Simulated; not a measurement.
# AlHCl4: a trial structure relaxed

The task: take a trial cell of AlHCl4 to zero force and stress.

Program: an electronic-structure code. Level of theory: DFT PBE, scalar-relativistic, plane waves, PAW. These are calculated values, not measurements.

## Step 1: Starting point

It takes space group F-43m (No. 216, cubic). Conventional cell: a = 8.239 Å, b = 8.239 Å, c = 8.239 Å, α = 90.00°, β = 90.00°, γ = 90.00°. Around Al (site symmetry -43m) lie 12 Cl at 3.42 Å and 4 H at 3.57 Å. H (site symmetry -43m) is surrounded by 12 Cl at 3.42 Å and 4 Al at 3.57 Å. Cl (site symmetry 3m) has 6 Cl at 2.91 to 2.92 Å and 3 H at 3.42 Å and 3 Al at 3.42 Å as nearest neighbours.

Coordinates:

```
Al H Cl
1.0
     0.00000    4.11927    4.11927
     4.11927    0.00000    4.11927
     4.11927    4.11927    0.00000
Al H Cl
1 1 4
Direct
  0.50000 0.50000 0.50000
  0.25000 0.25000 0.25000
  0.87514 0.37457 0.87514
  0.87514 0.87514 0.87514
  0.87514 0.87514 0.37457
  0.37457 0.87514 0.87514
```

Recipe of the guess: species swapped into a database cell of SmDyFe4 (F-43m, No. 216), with Al on the Sm sites, H on the Dy sites and Cl on the Fe sites. The dimensions are guesses.

## Step 2: A first look at the guess

Contents of input.yaml:

```yaml
crystal:
  lattice:
    - [0.0, 4.11926649, 4.11926649]
    - [4.11926649, 0.0, 4.11926649]
    - [4.11926649, 4.11926649, 0.0]
  atoms:
    - { symbol: Al, position: [0.5, 0.5, 0.5] }
    - { symbol: H, position: [0.25, 0.25, 0.25] }
    - { symbol: Cl, position: [0.8751439, 0.37456831, 0.8751439] }
    - { symbol: Cl, position: [0.8751439, 0.8751439, 0.8751439] }
    - { symbol: Cl, position: [0.8751439, 0.8751439, 0.37456831] }
    - { symbol: Cl, position: [0.37456831, 0.8751439, 0.8751439] }
basis:
  ecutwfc: 420
kpoints:
  mp_grid: { grid: [4, 4, 4] }
hamiltonian:
  xc: pbe
scf:
  occupations: { method: gaussian, width: 0.1 }
  lower_state_search: "off"
output:
  forces: true
  stress: true
  eigenvalues: true
```

Launch:

```
$ dft run input.yaml --threads 1 --pin off --max-ram 2560MiB --backend cpu --events-out ev --progress --plain --runs-dir out
```

What it wrote, cut to the lines that bear on the results:

```text
Warning: RAYON_NUM_THREADS=1 ignored (pool sized by the plan → 1); use --threads N
[...]
Pseudopotentials: kind: paw
Pseudopotential: Al, paw, valence charge 3, recommended cutoff 420 eV (normal), Al.paw
Pseudopotential: H, paw, valence charge 1, recommended cutoff 420 eV (normal), H.paw
Pseudopotential: Cl, paw, valence charge 7, recommended cutoff 420 eV (normal), Cl.paw
Functional definition: PBE
[...]
Crystal: 6 atoms, lattice volume = 139.794 Å³
Basis set: ecut = 420 eV, 2733 PW (Γ), exchange–correlation on 80×80×80 points (8 copies of the dense FFT grid, shifted against one another)
Bands: 22, of which v1, the nominal top of the filled ones, is band 16 counted from 1 (15 counted from 0)
Symmetry: 24 space group operations
Space group: F-43m (ITA 216), of the structure as read, at distance tolerance 5.2e-5 Å
k-points: 8 of 64 (time reversal used)
[...]
SCF iter   1: F=—  HF=-4866.303229 eV  |F-HF|=—  |Δ(HF+E_count)|=         —  Δρ=2.03e-2  dr2=1.25e0  ethr=1.77e-3  ⟨swp⟩=8.1  Hψ=967  notcnv=0
[...]
SCF iter  13: F=-4866.171101 eV  HF=-4866.171101 eV  |F-HF|=1.25e-8  |Δ(HF+E_count)|=   4.27e-9  Δρ=2.74e-6  dr2=1.80e-8  ethr=3.13e-10  ⟨swp⟩=3.5  Hψ=543  notcnv=0
[...]
SCF converged after 13 iterations
Free energy (F): -4866.171101 eV
[...]
E sigma→0 (E₀):  -4866.137359 eV
Entropy (-TS):   -0.067483 eV (-11.247 meV/atom)
Fermi energy:    1.649702 eV
[...]
--- Forces (eV/Å), atoms counted from 1 ---
  atom   1  Al    -0.00000000     0.00000000     0.00000000
  atom   2  H     -0.00000000     0.00000000     0.00000000
  atom   3  Cl    -0.08089187     0.08089187    -0.08089187
  atom   4  Cl     0.08089187     0.08089187     0.08089187
  atom   5  Cl    -0.08089187    -0.08089187     0.08089187
  atom   6  Cl     0.08089187    -0.08089187    -0.08089187
[...]
--- Stress (GPa, compression-positive) ---
        0.449168       0.000000      -0.000000
       -0.000000       0.449168      -0.000000
        0.000000      -0.000000       0.449168
  P = ⅓ Tr σ = 0.4492 GPa (4.492 kbar)
--- Band table (eV; the first three rows and the last of 8) ---
  k-point 0: bands = ["-13.6693", "-11.8323", "-11.8323", "-11.8323", "-3.8663", "-2.0701", "-2.0701", "-2.0701", "-1.1003", "-1.1003", "-0.4731", "1.5649", "1.5649", "1.5649", "1.8812", "2.1538", "2.1538", "2.1538", "5.3439", "5.3439", "5.3439", "10.7114"]
[...]
```

Wall time 4 s (1 thread of Intel Xeon at 2.70GHz, shared host); peak memory 0.34 GiB.

From the probe: pressure 0.4 GPa, largest force 0.14 eV/Å, gap on this mesh none (metal). The coarse relaxation is skipped.

## Step 3: Full relaxation

input.yaml, as its differences from that of step 2:

```diff
@@ -15,3 +15,3 @@
 kpoints:
-  mp_grid: { grid: [4, 4, 4] }
+  mp_grid: { grid: [8, 8, 8] }
 hamiltonian:
@@ -20,3 +20,2 @@
   occupations: { method: gaussian, width: 0.1 }
-  lower_state_search: "off"
 output:
@@ -25 +24,10 @@
   eigenvalues: true
+  write_density: true
+  write_potential: true
+  elf: true
+  volumetric_format: npy
+relax:
+  adjacent_minimum: "off"
+  f_tol: 0.01
+  max_steps: 80
+  cell: { stress_tol: 0.05 }
```

Launch:

```
$ dft run input.yaml --threads 1 --pin off --max-ram 2560MiB --backend cpu --events-out ev --progress --plain --runs-dir out
```

What it wrote:

```text
Warning: RAYON_NUM_THREADS=1 ignored (pool sized by the plan → 1); use --threads N
Engine: dft, x86_64-unknown-linux-gnu
[... 5 set-up lines as earlier in the session ...]
  parameter kappa = 0.804
  parameter beta = 0.06672455060314922
  exchange = pbe_x(kappa = kappa, mu = beta*pi^2/3)
  correlation = pbe_c(beta = beta)
Crystal: 6 atoms, lattice volume = 139.794 Å³
Basis set: ecut = 420 eV, 2733 PW (Γ), exchange–correlation on 80×80×80 points (8 copies of the dense FFT grid, shifted against one another)
Bands: 22, of which v1, the nominal top of the filled ones, is band 16 counted from 1 (15 counted from 0)
[... 2 set-up lines as earlier in the session ...]
k-points: 29 of 512 (time reversal used)
Non-local potential: Al, projectors of the file, l = 0: 2, l = 1: 2, l = 2: 1
Non-local potential: H, projectors of the file, l = 0: 2, l = 1: 1
Non-local potential: Cl, projectors of the file, l = 0: 2, l = 1: 2, l = 2: 2
PAW form: soft (Blöchl's): semilocal exchange-correlation on the pseudo side does not see the compensation charge
PAW one-centre angular grid: Al, 110 points (default); XC on 64 Gauss nodes
PAW one-centre angular grid: H, 110 points (default); XC on 64 Gauss nodes
PAW one-centre angular grid: Cl, 110 points (default); XC on 64 Gauss nodes
Initial density: superposition of atomic densities (neutral atoms: chi_scale 0, normalization atom), corrected by the library's trained network
Initial wavefunctions: pseudopotential atomic-orbital guess
Functional: x = pbe(κ = 0.804, μ = 0.2195149727645171), c = pbe(β = 0.06672455060314922)
SCF iter   1: F=—  HF=-4866.200419 eV  |F-HF|=—  |Δ(HF+E_count)|=         —  Δρ=2.27e-2  dr2=1.57e0  ethr=1.77e-3  ⟨swp⟩=8.4  Hψ=3545  notcnv=0
preconditioner: auto → Kerker (q_TF=auto, 2.134 Å⁻¹)  [metal: Δε(μ)=0.023 eV  Ē_g=8.620 eV  σ=0.100 eV  W_gap=0.13  n_scr=14 (ndim 8)  ℏωp=17.8 eV  f_vac=0.000  D(μ)=12.45/eV (n_scr^D=168)]
SCF iter   2: F=—  HF=-4866.122857 eV  |F-HF|=—  |Δ(HF+E_count)|=   7.76e-2  Δρ=6.59e-3  dr2=9.58e-2  ethr=1.77e-3  ⟨swp⟩=1.8  Hψ=893  notcnv=0
SCF iter   3: F=—  HF=-4866.114080 eV  |F-HF|=—  |Δ(HF+E_count)|=   8.78e-3  Δρ=3.33e-3  dr2=2.86e-2  ethr=3.00e-4  ⟨swp⟩=1.1  Hψ=642  notcnv=0
SCF iter   4: F=—  HF=-4866.110582 eV  |F-HF|=—  |Δ(HF+E_count)|=   3.50e-3  Δρ=7.07e-4  dr2=1.15e-3  ethr=8.94e-5  ⟨swp⟩=2.2  Hψ=843  notcnv=0
SCF iter   5: F=—  HF=-4866.110670 eV  |F-HF|=—  |Δ(HF+E_count)|=   8.82e-5  Δρ=2.36e-4  dr2=1.63e-4  ethr=3.59e-6  ⟨swp⟩=2.8  Hψ=1135  notcnv=0
SCF iter   6: F=—  HF=-4866.110698 eV  |F-HF|=—  |Δ(HF+E_count)|=   2.80e-5  Δρ=5.25e-5  dr2=7.83e-6  ethr=5.11e-7  ⟨swp⟩=1.3  Hψ=647  notcnv=0
SCF iter   7: F=—  HF=-4866.110708 eV  |F-HF|=—  |Δ(HF+E_count)|=   9.93e-6  Δρ=9.27e-6  dr2=1.46e-7  ethr=2.45e-8  ⟨swp⟩=2.2  Hψ=783  notcnv=0
SCF iter   8: F=-4866.110708 eV  HF=-4866.110708 eV  |F-HF|=5.06e-9  |Δ(HF+E_count)|=   1.84e-7  Δρ=2.01e-6  dr2=7.95e-9  ethr=3.13e-10  ⟨swp⟩=9.6  Hψ=4311  notcnv=0
SCF 1 converged in 8 iterations: F = -4866.110708 eV  dr2 = 7.95e-9
relax step   1: F+E_penalty+E_count = -4866.11070836 eV  Δ(F+E_penalty+E_count) = +0.000e0 eV  max|allowed force component| = 5.380e-2 eV/Å  Δτ_max = 0.0000 Å  P = +0.586 GPa  Ω = 139.794 Å³  (8 SCF iters, dr2 threshold 1.00e-7 eV, accepted)
Crystal: 6 atoms, lattice volume = 142.028 Å³
Initial density: handed on by an earlier stage of this run
Initial wavefunctions: those handed on with the density
iter 1 solved again at ethr=4.20e-4 eV; its pass at ethr=3.10e-3 eV (dr2=1.34e-1 eV) is discarded
SCF iter   1: F=—  HF=-4866.122068 eV  |F-HF|=—  |Δ(HF+E_count)|=         —  Δρ=6.63e-3  dr2=1.38e-1  ethr=4.20e-4  ⟨swp⟩=1.0  Hψ=3289  notcnv=0
preconditioner: auto → Kerker (q_TF=auto, 2.128 Å⁻¹)  [metal: Δε(μ)=0.011 eV  Ē_g=8.642 eV  σ=0.100 eV  W_gap=0.06  n_scr=14 (ndim 8)  ℏωp=17.6 eV  f_vac=0.000  D(μ)=13.60/eV (n_scr^D=168)]
SCF iter   2: F=—  HF=-4866.117216 eV  |F-HF|=—  |Δ(HF+E_count)|=   4.85e-3  Δρ=1.28e-3  dr2=2.21e-3  ethr=4.20e-4  ⟨swp⟩=1.0  Hψ=638  notcnv=0
SCF iter   3: F=—  HF=-4866.117628 eV  |F-HF|=—  |Δ(HF+E_count)|=   4.13e-4  Δρ=8.05e-4  dr2=7.48e-4  ethr=6.90e-6  ⟨swp⟩=1.0  Hψ=638  notcnv=0
SCF iter   4: F=—  HF=-4866.118026 eV  |F-HF|=—  |Δ(HF+E_count)|=   3.98e-4  Δρ=2.34e-4  dr2=7.52e-5  ethr=2.34e-6  ⟨swp⟩=2.0  Hψ=727  notcnv=0
SCF iter   5: F=—  HF=-4866.118042 eV  |F-HF|=—  |Δ(HF+E_count)|=   1.60e-5  Δρ=3.20e-5  dr2=2.87e-6  ethr=2.35e-7  ⟨swp⟩=2.0  Hψ=730  notcnv=0
SCF iter   6: F=—  HF=-4866.118043 eV  |F-HF|=—  |Δ(HF+E_count)|=   1.54e-6  Δρ=3.35e-5  dr2=2.28e-6  ethr=1.87e-9  ⟨swp⟩=10.5  Hψ=4889  notcnv=0
SCF iter   7: F=—  HF=-4866.118044 eV  |F-HF|=—  |Δ(HF+E_count)|=   2.12e-7  Δρ=2.56e-5  dr2=1.57e-6  ethr=7.13e-9  ⟨swp⟩=1.0  Hψ=638  notcnv=0
SCF iter   8: F=-4866.118044 eV  HF=-4866.118044 eV  |F-HF|=5.97e-8  |Δ(HF+E_count)|=   6.96e-8  Δρ=6.12e-6  dr2=8.79e-8  ethr=1.87e-9  ⟨swp⟩=6.2  Hψ=3722  notcnv=0
SCF 2 converged in 8 iterations: F = -4866.118044 eV  dr2 = 8.79e-8
relax step   2: F+E_penalty+E_count = -4866.11804371 eV  Δ(F+E_penalty+E_count) = -7.335e-3 eV  max|allowed force component| = 5.982e-4 eV/Å  Δτ_max = 0.0103 Å  P = +0.230 GPa  Ω = 142.028 Å³  energy of the carried Pulay correction = -1.719e-4 eV  (8 SCF iters, dr2 threshold 6.00e-7 eV, accepted)
Crystal: 6 atoms, lattice volume = 143.483 Å³
Basis set: ecut = 420 eV, 2741 PW (Γ), exchange–correlation on 80×80×80 points (8 copies of the dense FFT grid, shifted against one another)
iter 1 solved again at ethr=1.56e-4 eV; its pass at ethr=3.10e-3 eV (dr2=4.99e-2 eV) is discarded
SCF iter   1: F=—  HF=-4866.120503 eV  |F-HF|=—  |Δ(HF+E_count)|=         —  Δρ=3.98e-3  dr2=5.08e-2  ethr=1.56e-4  ⟨swp⟩=1.0  Hψ=3135  notcnv=0
preconditioner: auto → Kerker (q_TF=auto, 2.125 Å⁻¹)  [metal: Δε(μ)=0.004 eV  Ē_g=8.603 eV  σ=0.100 eV  W_gap=0.02  n_scr=14 (ndim 8)  ℏωp=17.5 eV  f_vac=0.000  D(μ)=13.63/eV (n_scr^D=168)]
SCF iter   2: F=—  HF=-4866.118710 eV  |F-HF|=—  |Δ(HF+E_count)|=   1.79e-3  Δρ=6.84e-4  dr2=6.27e-4  ethr=1.56e-4  ⟨swp⟩=1.0  Hψ=638  notcnv=0
SCF iter   3: F=—  HF=-4866.118880 eV  |F-HF|=—  |Δ(HF+E_count)|=   1.70e-4  Δρ=4.67e-4  dr2=2.87e-4  ethr=1.96e-6  ⟨swp⟩=1.0  Hψ=638  notcnv=0
SCF iter   4: F=—  HF=-4866.119018 eV  |F-HF|=—  |Δ(HF+E_count)|=   1.38e-4  Δρ=1.22e-4  dr2=2.06e-5  ethr=8.96e-7  ⟨swp⟩=2.0  Hψ=744  notcnv=0
SCF iter   5: F=—  HF=-4866.119034 eV  |F-HF|=—  |Δ(HF+E_count)|=   1.55e-5  Δρ=2.38e-5  dr2=1.18e-6  ethr=6.44e-8  ⟨swp⟩=2.2  Hψ=814  notcnv=0
SCF iter   6: F=—  HF=-4866.119034 eV  |F-HF|=—  |Δ(HF+E_count)|=   6.10e-7  Δρ=1.81e-5  dr2=6.26e-7  ethr=4.12e-10  ⟨swp⟩=10.0  Hψ=4690  notcnv=0
SCF iter   7: F=—  HF=-4866.119034 eV  |F-HF|=—  |Δ(HF+E_count)|=   1.18e-7  Δρ=1.61e-5  dr2=6.13e-7  ethr=1.96e-9  ⟨swp⟩=1.2  Hψ=645  notcnv=0
SCF iter   8: F=-4866.119034 eV  HF=-4866.119034 eV  |F-HF|=1.60e-8  |Δ(HF+E_count)|=   3.67e-8  Δρ=3.43e-6  dr2=2.57e-8  ethr=4.12e-10  ⟨swp⟩=6.0  Hψ=3688  notcnv=0
SCF 3 converged in 8 iterations: F = -4866.119034 eV  dr2 = 2.57e-8
relax step   3: F+E_penalty+E_count = -4866.11903425 eV  Δ(F+E_penalty+E_count) = -9.905e-4 eV  max|allowed force component| = 3.266e-4 eV/Å  Δτ_max = 0.0000 Å  P = +0.015 GPa  Ω = 143.483 Å³  energy of the carried Pulay correction = -2.824e-4 eV  (8 SCF iters, dr2 threshold 1.32e-7 eV, accepted)
Initial wavefunctions: pseudopotential atomic-orbital guess (no wavefunctions were taken with the density)
iter 1 solved again at ethr=1.58e-7 eV; its pass at ethr=3.10e-3 eV (dr2=5.06e-5 eV) is discarded
SCF iter   1: F=—  HF=-4866.119304 eV  |F-HF|=—  |Δ(HF+E_count)|=         —  Δρ=4.11e-5  dr2=1.79e-6  ethr=1.58e-7  ⟨swp⟩=3.4  Hψ=5211  notcnv=0
preconditioner: auto → Kerker (q_TF=auto, 2.125 Å⁻¹)  [metal: Δε(μ)=0.004 eV  Ē_g=8.597 eV  σ=0.100 eV  W_gap=0.03  n_scr=14 (ndim 8)  ℏωp=17.5 eV  f_vac=0.000  D(μ)=13.24/eV (n_scr^D=168)]
SCF iter   2: F=—  HF=-4866.119334 eV  |F-HF|=—  |Δ(HF+E_count)|=   3.06e-5  Δρ=1.78e-5  dr2=1.06e-7  ethr=5.58e-9  ⟨swp⟩=1.5  Hψ=652  notcnv=0
SCF iter   3: F=—  HF=-4866.119341 eV  |F-HF|=—  |Δ(HF+E_count)|=   6.49e-6  Δρ=6.78e-6  dr2=3.26e-8  ethr=3.32e-10  ⟨swp⟩=2.2  Hψ=794  notcnv=0
SCF iter   4: F=—  HF=-4866.119341 eV  |F-HF|=—  |Δ(HF+E_count)|=   6.08e-7  Δρ=1.64e-6  dr2=2.06e-9  ethr=1.02e-10  ⟨swp⟩=2.2  Hψ=775  notcnv=0
SCF iter   5: F=—  HF=-4866.119341 eV  |F-HF|=—  |Δ(HF+E_count)|=   2.22e-8  Δρ=4.37e-7  dr2=3.90e-10  ethr=6.43e-12  ⟨swp⟩=2.0  Hψ=973  notcnv=0
SCF iter   6: F=-4866.119341 eV  HF=-4866.119341 eV  |F-HF|=1.27e-11  |Δ(HF+E_count)|=  3.17e-10  Δρ=1.40e-7  dr2=4.16e-11  ethr=1.00e-12  ⟨swp⟩=4.8  Hψ=2940  notcnv=0
SCF 4 converged in 6 iterations: F = -4866.119341 eV  dr2 = 4.16e-11
relax step   4: F+E_penalty+E_count = -4866.11934135 eV  Δ(F+E_penalty+E_count) = -3.071e-4 eV  max|allowed force component| = 3.230e-4 eV/Å  Δτ_max = 0.0000 Å  P = +0.017 GPa  Ω = 143.483 Å³  stress off target by 1.72e-2 GPa  SCF on the basis re-selected at this cell (its energy is not comparable with the rows above)  (6 SCF iters)
basis re-selected at this cell: Δ(F+E_penalty+E_count) = -3.071e-4 eV, ΔP = +0.002 GPa vs the last step (what re-selecting the basis moved, of the pressure what is left beyond the Pulay correction that the steps carried, after the strain that the cell walked since its last selection, with what the two solves' SCF thresholds leave and, on support functions, any second-order correction that the steps lacked; it is no measure of the basis error at this ecutwfc). This SCF's stress stands 1.72e-2 GPa from its target on what of the cell is left free (relax.cell.stress_tol is 5.00e-2 GPa) and its largest allowed force component is 3.23e-4 eV/Å (relax.f_tol is 1.00e-2 eV/Å): within both
SCF converged after 6 iterations
Free energy (F): -4866.119341 eV
Harris-Foulkes:  -4866.119341 eV  (|F-HF|=1.27e-11)
Internal energy: -4866.053146 eV  (E = F + TS)
E sigma→0 (E₀):  -4866.086243 eV
Entropy (-TS):   -0.066196 eV (-11.033 meV/atom)
Fermi energy:    1.480894 eV
--- Per-component energies (eV) ---
  E_band       = -115.163587
  E_kinetic    = 661.983202
  E_local      = -1210.506504  (includes V_loc(G=0)·N_el)
  E_nonlocal   = 128.042320
  E_hartree    = 404.205817
  E_xc         = -466.447977
  E_vxc        = -514.161577  (∫ρ·V_xc dr)
  E_paw        = -3102.266576  (= ΣΔE_a)
  E_vpaw       = 11.067679  (= ΣTr[D̂ρ^β])
  E_aug_tail   = -0.000460  (compensation charges beyond the density's cutoff)
  E_ewald      = -1281.062967
  E_smearing   = -0.066196  (= −TS)
  E_closure    = 0.000000  (closes the sum)
  Σ components = -4866.119341   (vs F -4866.119341, Δ=0.00e0)
--- Forces (eV/Å), atoms counted from 1 ---
  atom   1  Al    -0.00000000     0.00000000    -0.00000000
  atom   2  H     -0.00000000     0.00000000    -0.00000000
  atom   3  Cl     0.00032303    -0.00032303     0.00032303
  atom   4  Cl    -0.00032303    -0.00032303    -0.00032303
  atom   5  Cl     0.00032303     0.00032303    -0.00032303
  atom   6  Cl    -0.00032303     0.00032303     0.00032303
  max |Σ_I F_I| component: 1.10e-17 eV/Å
--- Stress (GPa, compression-positive) ---
        0.017210       0.000000       0.000000
        0.000000       0.017210      -0.000000
        0.000000      -0.000000       0.017210
  P = ⅓ Tr σ = 0.0172 GPa (0.172 kbar)
--- Band table (eV; the first three rows and the last of 29) ---
  k-point 0: bands = ["-13.7984", "-12.0605", "-12.0605", "-12.0605", "-3.9787", "-2.1974", "-2.1974", "-2.1974", "-1.2583", "-1.2583", "-0.6554", "1.2964", "1.2964", "1.2964", "1.6932", "1.8316", "1.8316", "1.8316", "5.1369", "5.1369", "5.1369", "10.4507"]
  k-point 1: bands = ["-13.7592", "-12.1284", "-12.0626", "-12.0626", "-3.8559", "-2.2712", "-2.1371", "-2.1371", "-1.2458", "-1.2458", "-0.4946", "1.1626", "1.1626", "1.2980", "1.5754", "1.6265", "1.8021", "1.8021", "5.2401", "5.2401", "5.2702", "10.0162"]
  k-point 2: bands = ["-13.6506", "-12.3045", "-12.0676", "-12.0676", "-3.5583", "-2.3453", "-1.9980", "-1.9980", "-1.1630", "-1.1630", "-0.2276", "0.7630", "0.7630", "1.0770", "1.3019", "1.4439", "1.7725", "1.7725", "5.4608", "5.5043", "5.5043", "9.5928"]
  k-point 28: bands = ["-13.0705", "-13.0075", "-12.0942", "-12.0934", "-2.3970", "-2.2052", "-2.1178", "-1.7995", "-0.6510", "-0.6222", "-0.6062", "-0.4930", "0.6000", "0.6173", "1.0432", "1.2302", "1.2977", "1.5832", "5.3807", "5.7937", "6.2188", "9.6565"]
--- Relaxed structure (3 steps of the walk, 3 accepted, 1 SCFs on fresh bases) ---
  F+E_penalty+E_count = -4866.11934135 eV   max|allowed force component| = 3.230e-4 eV/Å   (the final SCF, on the basis selected at the relaxed cell)
  cell:  # Å, volume = 143.4827 Å³
    - [-8.662132455922504e-34, 4.1551797544012175, 4.1551797544012175]
    - [4.1551797544012175, -4.4393428836602825e-33, 4.1551797544012175]
    - [4.1551797544012175, 4.1551797544012175, -6.859644599285689e-33]
  atoms:
    - { symbol: Al, position: [0.5, 0.5, 0.5] }
    - { symbol: H, position: [0.25, 0.25, 0.25] }
    - { symbol: Cl, position: [0.8758687924088789, 0.3723936227733634, 0.8758687924088788] }
    - { symbol: Cl, position: [0.8758687924088789, 0.8758687924088789, 0.8758687924088789] }
    - { symbol: Cl, position: [0.8758687924088789, 0.8758687924088789, 0.3723936227733634] }
    - { symbol: Cl, position: [0.3723936227733634, 0.8758687924088789, 0.8758687924088788] }
```

It took 40 s on 1 thread of Intel Xeon at 2.70GHz, shared host; peak memory 0.41 GiB.

The steps of the relaxation:

| step | energy from step 1 (eV/cell) | largest force component (eV/Å) | pressure (GPa) | volume (Å³) |
| --- | --- | --- | --- | --- |
| 1 | 0.0000 | 0.0538 | 0.59 | 139.79 |
| 2 | -0.0073 | 0.0006 | 0.23 | 142.03 |
| 3 | -0.0083 | 0.0003 | 0.02 | 143.48 |
| 4 | -0.0086 | 0.0003 | 0.02 | 143.48 |

Step 1 is the start. Step 4 repeats the geometry before it on a plane-wave basis chosen anew for that cell, so its energy need not be comparable with the rows above.

Lengths and angles in the start's conventional setting:

|  | before | after | change |
| --- | --- | --- | --- |
| a (Å) | 8.239 | 8.310 | +0.9 % |
| b (Å) | 8.239 | 8.310 | +0.9 % |
| c (Å) | 8.239 | 8.310 | +0.9 % |
| volume (Å³/atom) | 23.30 | 23.91 | +2.6 % |
| shortest distance (Å) | 2.909 | 2.918 | +0.3 % |
| space group (0.01 Å) | F-43m | F-43m | same |

Forces and stress were held to the start's 24 operations: a distortion of lower symmetry was not tested.

The maps below are laid out on this run's own conventional cell (a, b, c = 8.310, 8.310, 8.310 Å).

Density in a lattice plane of the grid's cell (edges 8.31 and 8.31 Å, at 0.124 of the third edge), which holds Cl.

Ten even steps from '0' (0.02 e/Å³) to '9' (1.68 e/Å³):
```
100000000000000000148973
200000000000000000279487
200000000000000000279497
100000000000000000137974
000000000000012221012221
000000000000147973100000
000000000000279497200000
000000000000278497200000
000000000000137984100000
000000012221012221000000
000000148973100000000000
000000279487200000000000
000000279497200000000000
000000137974100000000000
012221012221000000000000
147973100000000000000000
279497200000000000000000
278497200000000000000000
137984100000000000000000
012221000000000000012221
```
Columns run along the first of these edges and rows up along the second, over one cell in 24 and 20 even steps from the bottom left corner. Atoms in the plane (fractional): Cl at (0.38, 0.38), Cl at (0.88, 0.88), Cl at (0.12, 0.12), Cl at (0.62, 0.62).

ELF in the same plane.

Ten even steps from ' ' (0.01) to '@' (0.94):
```
==  ..::::..      ==%%@@@@%%**::  ::##@@@@@@%%%%
##::              ::++##**==::    --%%@@%%==##%%
%%--                ......        ::##%%##==##@@
##::      ..--::          ..::::..  ==%%%%@@@@@@
--      ..--==--..      --**%%%%**--..--**%%%%**
          ::--..      ::##@@@@@@%%%%==  ..::::..
......                --%%@@##==##%%##::        
**##++::              ::##%%##==##@@%%--    ::==
@@@@%%==      ..::::..  ==%%%%@@@@@@##::  ::**%%
@@@@%%==    --##%%%%##--..--##%%%%##--    ==%%@@
@@%%**::  ::##@@@@@@%%%%==  ..::::..      ==%%@@
**==::    --%%@@%%==##%%##::              ::++##
..        ::##%%##==##@@%%--                ....
  ..::::..  ==%%%%@@@@@@##::      ..--::        
--**%%%%**--..--**%%%%**--      ..--==--..      
##@@@@@@%%%%==  ..::::..          ::--..      ::
%%@@##==##%%##::        ......                --
##%%##==##@@%%--    ::==**##++::              ::
==%%%%@@@@@@##::  ::**%%@@@@%%==      ..::::..  
..--##%%%%##--    ==%%@@@@@@%%==    --##%%%%##--
```
Columns run along the first of these edges and rows up along the second, over one cell in 24 and 20 even steps from the bottom left corner. Atoms in the plane (fractional): Cl at (0.38, 0.38), Cl at (0.88, 0.88), Cl at (0.12, 0.12), Cl at (0.62, 0.62).

Both are smooth fields of the valence electrons: close to the nuclei they are not physical.

Outside the cores ELF peaks at 1.00 at H; 0.98 in the shell around Al, 0.8 Å from Al; 0.90 beside Cl, off the lines to its neighbours, 0.7 Å from Cl.

(Part 1 of 2 ends here.)
